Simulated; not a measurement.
Relaxation of a periodic cell of 47 atoms, Si$_{14}$PO$_{32}$ (host SiO2, host structure C2/c, dopant P, one Si atom removed), cell charge +2, to a largest force component of 0.03 eV/Å in at most 60 steps.

These are results of DFT PBE, scalar-relativistic, plane waves, PAW, not measurements. Settings: PAW set soft_1, cutoff 420 eV, k mesh 1x1x2, gaussian smearing 0.05 eV, spin collinear.

```xyz
47
Lattice="0.0543 6.1855 6.1923 0.0543 -6.1855 6.1923 7.1400 0.0000 0.0000" Properties=species:S:1:pos:R:3
Si 4.671 -4.433 6.640
Si 0.765 1.753 2.648
Si 6.148 -1.753 5.745
Si 2.859 -1.753 3.544
Si 3.696 1.137 3.348
Si 5.310 1.137 5.940
Si 7.068 -1.137 2.844
Si 5.508 5.049 6.444
O 1.839 3.093 6.192
O 0.027 3.093 3.096
O 0.933 -4.530 4.644
O 2.745 -1.655 7.740
O 6.858 1.564 5.825
O 2.148 1.564 3.464
O 3.960 4.622 6.560
O 1.476 -1.564 2.728
O 4.326 1.804 2.028
O 1.111 -4.382 7.261
O 6.439 -1.804 4.164
O 2.568 -1.804 5.124
O 6.968 0.470 2.960
O 5.608 -5.715 6.329
O 3.796 -0.470 3.232
O 5.210 -0.470 6.056
Si 1.101 1.753 6.640
Si 4.390 1.753 8.841
Si 2.578 4.433 5.745
P -0.657 -1.753 9.736
Si 1.740 -5.049 5.940
Si 3.553 -1.137 9.036
Si 1.938 -1.137 6.444
O 5.409 -3.093 6.192
O 3.597 -3.093 3.096
O 4.503 1.655 4.644
O 6.315 4.530 7.740
O 3.288 -4.622 5.825
O 5.772 1.564 9.656
O 0.390 -1.564 6.560
O 5.101 -1.564 8.921
O 0.810 1.804 8.220
O 4.681 1.804 7.261
O 2.923 -1.804 10.357
O 6.138 4.382 5.124
O 3.452 0.470 9.152
O 2.038 0.470 6.329
O 0.280 -0.470 9.425
O 1.640 5.715 6.056
```

Where does it end, and by what steps?

The forces met the threshold. Limits of this set-up: coarse k mesh, a small cell, in which the defect meets its images, a typed lattice constant that wasn't relaxed here, charged cell in a uniform background, uncorrected. After 9 steps the energy has fallen by 1.136 eV; O37 moved furthest, 0.28 Å.

```json
{"step": "0", "energy less start (eV)": "0.0000", "largest force component (eV/Å)": "3.536", "accepted": "yes"}
{"step": "1", "energy less start (eV)": "-0.5927", "largest force component (eV/Å)": "2.102", "accepted": "yes"}
{"step": "2", "energy less start (eV)": "-1.0234", "largest force component (eV/Å)": "0.574", "accepted": "yes"}
{"step": "3", "energy less start (eV)": "-1.0255", "largest force component (eV/Å)": "0.718", "accepted": "yes"}
{"step": "4", "energy less start (eV)": "-0.9844", "largest force component (eV/Å)": "1.259", "accepted": "no"}
{"step": "5", "energy less start (eV)": "-1.1196", "largest force component (eV/Å)": "0.166", "accepted": "yes"}
{"step": "6", "energy less start (eV)": "-1.1240", "largest force component (eV/Å)": "0.193", "accepted": "yes"}
{"step": "7", "energy less start (eV)": "-1.1335", "largest force component (eV/Å)": "0.078", "accepted": "yes"}
{"step": "8", "energy less start (eV)": "-1.1276", "largest force component (eV/Å)": "0.165", "accepted": "no"}
{"step": "9", "energy less start (eV)": "-1.1355", "largest force component (eV/Å)": "0.025", "accepted": "yes"}
```

```xyz
47
Lattice="0.0543 6.1855 6.1923 0.0543 -6.1855 6.1923 7.1400 0.0000 0.0000" Properties=species:S:1:pos:R:3
Si 4.694 -4.449 6.614
Si 0.736 1.746 2.704
Si 6.120 -1.740 5.733
Si 2.863 -1.779 3.559
Si 3.674 1.130 3.338
Si 5.295 1.141 5.895
Si 7.062 -1.176 2.819
Si 5.516 5.067 6.428
O 1.825 3.106 6.228
O -0.022 3.125 3.167
O 1.013 -4.356 4.686
O 2.756 -1.709 7.767
O 6.870 1.536 5.752
O 2.113 1.578 3.534
O 3.950 4.680 6.562
O 1.482 -1.642 2.702
O 4.276 1.792 1.995
O 1.134 -4.294 7.311
O 6.403 -1.835 4.138
O 2.543 -1.821 5.151
O 6.924 0.456 2.940
O 5.696 -5.695 6.273
O 3.796 -0.488 3.225
O 5.147 -0.470 6.069
Si 1.068 1.755 6.619
Si 4.475 1.781 8.765
Si 2.553 4.466 5.770
P -0.677 -1.734 9.727
Si 1.748 -5.055 6.028
Si 3.556 -1.171 9.054
Si 1.921 -1.158 6.493
O 5.378 -3.087 6.169
O 3.668 -3.119 3.159
O 4.508 1.698 4.598
O 6.338 4.474 7.686
O 3.303 -4.699 5.784
O 6.006 1.623 9.507
O 0.355 -1.569 6.584
O 5.115 -1.749 8.954
O 0.753 1.916 8.284
O 4.676 1.910 7.177
O 2.868 -1.790 10.369
O 6.126 4.348 5.062
O 3.659 0.441 9.176
O 2.058 0.478 6.476
O 0.164 -0.515 9.362
O 1.536 5.714 6.106
```

Whether the end is a true minimum wasn't checked by a vibrational analysis.

Run time: 110 s on 4 threads of AMD EPYC 7R43 64-Core Processor (Zen 3), on a shared host, peak memory 1.7 GiB.
